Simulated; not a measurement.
# F3GaH4OSi: single points with varied inputs, part 2 of 2

Gaussian basis; the settings change from run to run. Earlier steps stand in the parts before.

**7. B97/def2-SVP**

Options: charge -1, multiplicity 2, atoms shaken by 0.15 Å, a grid of angular degree 47, relativity set to scalar.

Contents of in.yaml:

```yaml
crystal:
  periodic: [false, false, false]
  atoms:
    - {symbol: F, position_ang: [-1.832960, -2.199298, 0.572264]}
    - {symbol: Ga, position_ang: [-0.482494, -1.788471, -0.313779]}
    - {symbol: F, position_ang: [1.163044, -1.297297, 0.963764]}
    - {symbol: F, position_ang: [0.005534, -2.140734, -1.687998]}
    - {symbol: O, position_ang: [-0.534616, 0.451980, -0.580921]}
    - {symbol: Si, position_ang: [0.550559, 1.300352, 0.312348]}
    - {symbol: H, position_ang: [-0.888821, 0.435085, -1.134704]}
    - {symbol: H, position_ang: [1.670932, 1.140533, 0.024596]}
    - {symbol: H, position_ang: [0.230784, 1.302060, 1.961008]}
    - {symbol: H, position_ang: [0.282868, 2.806400, -0.063970]}
basis:
  gaussian: {orbitals: def2-SVP, final_grid: {core_spheres: 20, valence_spheres: 16, degree: 47}}
total_charge: -1
magnetization: {spin_polarized: true, initial_magnetization: 1}
hamiltonian: {xc: {name: B97}, pseudopotentials: {relativity: scalar}}
output: {forces: true}
```

Run with:

```sh
> dft run in.yaml --threads 4 --pin off --events-out ev --progress --plain --max-ram 11315MiB
```

The program printed, shortened:

```text
Functional definition: B97
  name "B97"
  cite "Becke, J. Chem. Phys. 107, 8554 (1997) doi:10.1063/1.475007"
[...]
      + integral(e_c_pw_opposite_spin*poly(b97_u_opposite, cos0, cos1, cos2))
1195 factors; integrals over basis functions are off by at most 1.4e-3 eV
[...]
mean field -70920.32551886 eV, -2606.2738912949 hartree, gradient 6.3e-5 eV, S^2 0.750776; 0 other end points of the search recorded, 0 dependent functions left out
[...]
reference -70920.32556020 eV, -2606.2738928142 hartree; 43, 42 occupied and 83, 84 virtual orbitals, 1195 factors
Total energy: -70920.32556020 eV, -2606.2738928142 hartree
Relativity: scalar
Atom 0 at    -1.832960    -2.199298     0.572264 Å, force    -4.005449    -1.330914     2.526412 eV/Å
Atom 1 at    -0.482494    -1.788471    -0.313779 Å, force     0.076776     4.435909    12.665064 eV/Å
Atom 2 at     1.163044    -1.297297     0.963764 Å, force    -1.264605     0.176111    -1.097171 eV/Å
Atom 3 at     0.005534    -2.140734    -1.687998 Å, force     4.996666    -3.738768   -14.175537 eV/Å
Atom 4 at    -0.534616     0.451980    -0.580921 Å, force    28.142078     0.725271    44.831302 eV/Å
Atom 5 at     0.550559     1.300352     0.312348 Å, force   -11.033356     3.209748     5.412945 eV/Å
Atom 6 at    -0.888821     0.435085    -1.134704 Å, force   -28.796612    -0.733421   -45.192815 eV/Å
Atom 7 at     1.670932     1.140533     0.024596 Å, force    11.485589    -1.872368    -2.821317 eV/Å
Atom 8 at     0.230784     1.302060     1.961008 Å, force     0.353644    -0.134961    -2.343004 eV/Å
Atom 9 at     0.282868     2.806400    -0.063970 Å, force     0.045268    -0.736607     0.194121 eV/Å
Dipole moment:    -0.088877     0.461945    -0.484737 e Å
```

It took 6 s on 4 threads of Arm Neoverse V2, shared host.

Largest force 53.593 eV/Å, ⟨S²⟩ 0.751.

**8. B3LYP5/cc-pVTZ**

Set apart from the defaults: charge +1, multiplicity 2, atoms shaken by 0.08 Å, a grid of angular degree 23, high accuracy.

Contents of in.yaml:

```yaml
crystal:
  periodic: [false, false, false]
  atoms:
    - {symbol: F, position_ang: [-1.850918, -2.102174, 0.776203]}
    - {symbol: Ga, position_ang: [-0.393999, -1.706403, -0.253625]}
    - {symbol: F, position_ang: [0.929500, -1.501170, 0.922056]}
    - {symbol: F, position_ang: [-0.240328, -2.193114, -1.833799]}
    - {symbol: O, position_ang: [-0.436646, 0.213727, -0.459871]}
    - {symbol: Si, position_ang: [0.591808, 1.504490, 0.385749]}
    - {symbol: H, position_ang: [-0.969967, 0.627249, -1.319917]}
    - {symbol: H, position_ang: [1.902777, 1.261639, 0.033879]}
    - {symbol: H, position_ang: [0.304292, 1.171508, 1.779915]}
    - {symbol: H, position_ang: [-0.004728, 2.764959, -0.074919]}
basis:
  gaussian: {orbitals: cc-pVTZ, final_grid: {core_spheres: 8, valence_spheres: 7, degree: 23}}
total_charge: 1
magnetization: {spin_polarized: true, initial_magnetization: 1}
hamiltonian: {xc: {name: B3LYP5}}
accuracy: high
output: {forces: true}
```

The command is unchanged.

The program printed, shortened:

```text
Functional definition: B3LYP5
  name "B3LYP5"
  cite "Stephens, Devlin, Chabalowski & Frisch, J. Phys. Chem. 98, 11623 (1994) doi:10.1021/j100096a001"
  cite "Becke, Phys. Rev. A 38, 3098 (1988) doi:10.1103/PhysRevA.38.3098"
  cite "Lee, Yang & Parr, Phys. Rev. B 37, 785 (1988) doi:10.1103/PhysRevB.37.785"
  cite "Vosko, Wilk & Nusair, Can. J. Phys. 58, 1200 (1980) doi:10.1139/p80-159"
[...]
4397 factors; integrals over basis functions are off by at most 1.5e-8 eV
[...]
mean field -70509.33171151 eV, -2591.1701474562 hartree, gradient 2.5e-8 eV, S^2 0.755761; 20 other end points of the search recorded, 0 dependent functions left out
[...]
reference -70509.33176406 eV, -2591.1701493877 hartree; 42, 41 occupied and 211, 212 virtual orbitals, 4397 factors
Total energy: -70509.33176406 eV, -2591.1701493877 hartree
Atom 0 at    -1.850918    -2.102174     0.776203 Å, force     0.297030     0.181714    -0.230057 eV/Å
Atom 1 at    -0.393999    -1.706403    -0.253625 Å, force    -0.317708    -0.118232     2.371561 eV/Å
Atom 2 at     0.929500    -1.501170     0.922056 Å, force     0.173692    -0.047723     0.239466 eV/Å
Atom 3 at    -0.240328    -2.193114    -1.833799 Å, force     0.127421    -0.842662    -2.290239 eV/Å
Atom 4 at    -0.436646     0.213727    -0.459871 Å, force    -1.273416     3.504326    -2.626640 eV/Å
Atom 5 at     0.591808     1.504490     0.385749 Å, force    -3.105994    -0.209077    -0.585092 eV/Å
Atom 6 at    -0.969967     0.627249    -1.319917 Å, force     1.780058    -1.570140     2.994258 eV/Å
Atom 7 at     1.902777     1.261639     0.033879 Å, force     2.309848    -0.595572    -0.563817 eV/Å
Atom 8 at     0.304292     1.171508     1.779915 Å, force    -0.020589    -0.273896     0.745271 eV/Å
Atom 9 at    -0.004728     2.764959    -0.074919 Å, force     0.029657    -0.028738    -0.054712 eV/Å
Dipole moment:     0.167867     1.668776    -0.011347 e Å
```

Wall time 1.8 min (4 threads of Arm Neoverse V2, shared host); peak memory 2.4 GiB.

Largest force 4.561 eV/Å, ⟨S²⟩ 0.756.

**9. CAM-B3LYP/pcseg-2**

This run has atoms shaken by 0.08 Å.

Contents of in.yaml:

```yaml
crystal:
  periodic: [false, false, false]
  atoms:
    - {symbol: F, position_ang: [-1.960087, -2.099281, 0.660629]}
    - {symbol: Ga, position_ang: [-0.302774, -1.562939, -0.046010]}
    - {symbol: F, position_ang: [1.165707, -1.402715, 0.848666]}
    - {symbol: F, position_ang: [-0.187421, -2.082766, -1.700821]}
    - {symbol: O, position_ang: [-0.574924, 0.422069, -0.370947]}
    - {symbol: Si, position_ang: [0.578782, 1.480391, 0.273450]}
    - {symbol: H, position_ang: [-0.683591, 0.573194, -1.342424]}
    - {symbol: H, position_ang: [1.915626, 1.212635, -0.077783]}
    - {symbol: H, position_ang: [0.405390, 1.202822, 1.711746]}
    - {symbol: H, position_ang: [0.072653, 2.951269, -0.073527]}
basis:
  gaussian: {orbitals: pcseg-2}
hamiltonian: {xc: {name: CAM-B3LYP}}
```

Launched as before.

The program printed, shortened:

```text
Functional definition: CAM-B3LYP
  name "CAM-B3LYP"
  cite "Yanai, Tew & Handy, Chem. Phys. Lett. 393, 51 (2004) doi:10.1016/j.cplett.2004.06.011"
  cite "Iikura, Tsuneda, Yanai & Hirao, J. Chem. Phys. 115, 3540 (2001) doi:10.1063/1.1383587"
  cite "Becke, Phys. Rev. A 38, 3098 (1988) doi:10.1103/PhysRevA.38.3098"
  cite "Lee, Yang & Parr, Phys. Rev. B 37, 785 (1988) doi:10.1103/PhysRevB.37.785"
  cite "Vosko, Wilk & Nusair, Can. J. Phys. 58, 1200 (1980) doi:10.1139/p80-159"
[...]
  # Exact exchange under (alpha + beta erf(omega r))/r, Becke's under what is left of 1/r.
[...]
1507 factors; their error is unknown
339 factors; integrals over basis functions are off by at most 1.3e-5 eV
[...]
mean field -70530.52430437 eV, -2591.9489608790 hartree, gradient 2.3e-5 eV, S^2 0.000000; 0 other end points of the search recorded, 0 dependent functions left out
reference -70530.52446719 eV, -2591.9489668628 hartree; 42, 42 occupied and 211, 211 virtual orbitals, 1507 factors
Total energy: -70530.52446719 eV, -2591.9489668628 hartree
```

Wall time 4.2 s (4 threads of Arm Neoverse V2, shared host); peak memory 0.7 GiB.

**10. SVWN5/6-31G***

Set apart from the defaults: finite nuclei.

Contents of in.yaml:

```yaml
crystal:
  periodic: [false, false, false]
  atoms:
    - {symbol: F, position_ang: [-1.862792, -2.116008, 0.711917]}
    - {symbol: Ga, position_ang: [-0.399143, -1.665593, -0.117582]}
    - {symbol: F, position_ang: [1.052794, -1.501885, 0.860469]}
    - {symbol: F, position_ang: [-0.246401, -2.135451, -1.796365]}
    - {symbol: O, position_ang: [-0.517173, 0.318747, -0.422072]}
    - {symbol: Si, position_ang: [0.533391, 1.409429, 0.379995]}
    - {symbol: H, position_ang: [-0.781023, 0.539019, -1.321555]}
    - {symbol: H, position_ang: [1.921451, 1.179616, -0.063017]}
    - {symbol: H, position_ang: [0.320906, 1.172906, 1.816473]}
    - {symbol: H, position_ang: [0.061092, 2.748021, -0.045262]}
basis:
  gaussian: {orbitals: "6-31G*", nuclear_model: gaussian}
hamiltonian: {xc: {name: SVWN5}}
output: {forces: true}
```

Same command.

The program printed, shortened:

```text
Functional definition: SVWN5
  name "SVWN5"
  cite "Dirac, Proc. Camb. Phil. Soc. 26, 376 (1930) doi:10.1017/S0305004100016108"
  cite "Slater, Phys. Rev. 81, 385 (1951) doi:10.1103/PhysRev.81.385"
  cite "Vosko, Wilk & Nusair, Can. J. Phys. 58, 1200 (1980) doi:10.1139/p80-159"
[...]
1297 factors; their error is unknown
[...]
mean field -70334.21693208 eV, -2584.7347980096 hartree, gradient 1.4e-5 eV, S^2 0.000000; 0 other end points of the search recorded, 0 dependent functions left out
[...]
reference -70334.21698819 eV, -2584.7348000713 hartree; 42, 42 occupied and 80, 80 virtual orbitals, 1297 factors
Total energy: -70334.21698819 eV, -2584.7348000713 hartree
Atom 0 at    -1.862792    -2.116008     0.711917 Å, force     0.303951     0.075205    -0.179449 eV/Å
Atom 1 at    -0.399143    -1.665593    -0.117582 Å, force     0.004488     0.032037    -0.028402 eV/Å
Atom 2 at     1.052794    -1.501885     0.860469 Å, force    -0.247027     0.103930    -0.178367 eV/Å
Atom 3 at    -0.246401    -2.135451    -1.796365 Å, force    -0.049030     0.120049     0.372572 eV/Å
Atom 4 at    -0.517173     0.318747    -0.422072 Å, force    -0.041423    -0.386317     0.717420 eV/Å
Atom 5 at     0.533391     1.409429     0.379995 Å, force     0.086231    -0.289116     0.034867 eV/Å
Atom 6 at    -0.781023     0.539019    -1.321555 Å, force    -0.237013     0.115793    -0.886425 eV/Å
Atom 7 at     1.921451     1.179616    -0.063017 Å, force     0.310682    -0.010006    -0.061565 eV/Å
Atom 8 at     0.320906     1.172906     1.816473 Å, force    -0.035423    -0.035071     0.288059 eV/Å
Atom 9 at     0.061092     2.748021    -0.045262 Å, force    -0.095435     0.273495    -0.078711 eV/Å
Dipole moment:     0.103751     1.073622    -0.212100 e Å
```

Run time: 0.9 s. Hardware: 4 threads of Arm Neoverse V2, shared host.

Largest force 0.925 eV/Å, dipole 5.28 D.

**11. All runs side by side**

```csv
level,charge,multiplicity,geometry,functions,energy (eV),time
wB97X-V/def2-TZVPP,0,1,shaken,270,-70515.733,5.5 s
RPA/def2-SVPD,0,1,relaxed,186,-70436.253,12 s
revPBE/def2-SVP,1,2,relaxed,126,-70485.993,15 s
HSE06/aug-cc-pVDZ,0,1,relaxed,191,-70934.928,5.5 s
revPBE/def2-SVP,0,1,shaken,126,-70496.138,0.6 s
B97/def2-SVP,-1,2,shaken,126,-70920.326,6 s
B3LYP5/cc-pVTZ,1,2,shaken,253,-70509.332,1.8 min
CAM-B3LYP/pcseg-2,0,1,shaken,253,-70530.524,4.2 s
SVWN5/6-31G*,0,1,relaxed,122,-70334.217,0.9 s
```

**12. Results**

The summary covers parts 1 to 2.

| quantity | value |
| --- | --- |
| runs | 9 |
| quickest | revPBE/def2-SVP, 0.6 s |
| slowest | B3LYP5/cc-pVTZ, 1.8 min |
| spread of total energies, same state and geometry | 600.7 eV |
| dipole, same state and geometry | 5.28 to 5.35 D |

What this shows: B3LYP5/cc-pVTZ took 178 times as long as revPBE/def2-SVP. The jobs differ in tasks and options as well as level. The totals spread over 601 eV; they can't be compared across methods or bases. Some of these runs are scalar-relativistic and others not, which shifts the totals of all-electron atoms past neon by several eV an atom and more; core potentials, where a basis has them, take the core out of the total altogether. At the PBE0-D4/def2-TZVP geometry and in the same state, the sound runs without point charges leave forces up to 1.01 eV/Å (HSE06/aug-cc-pVDZ).
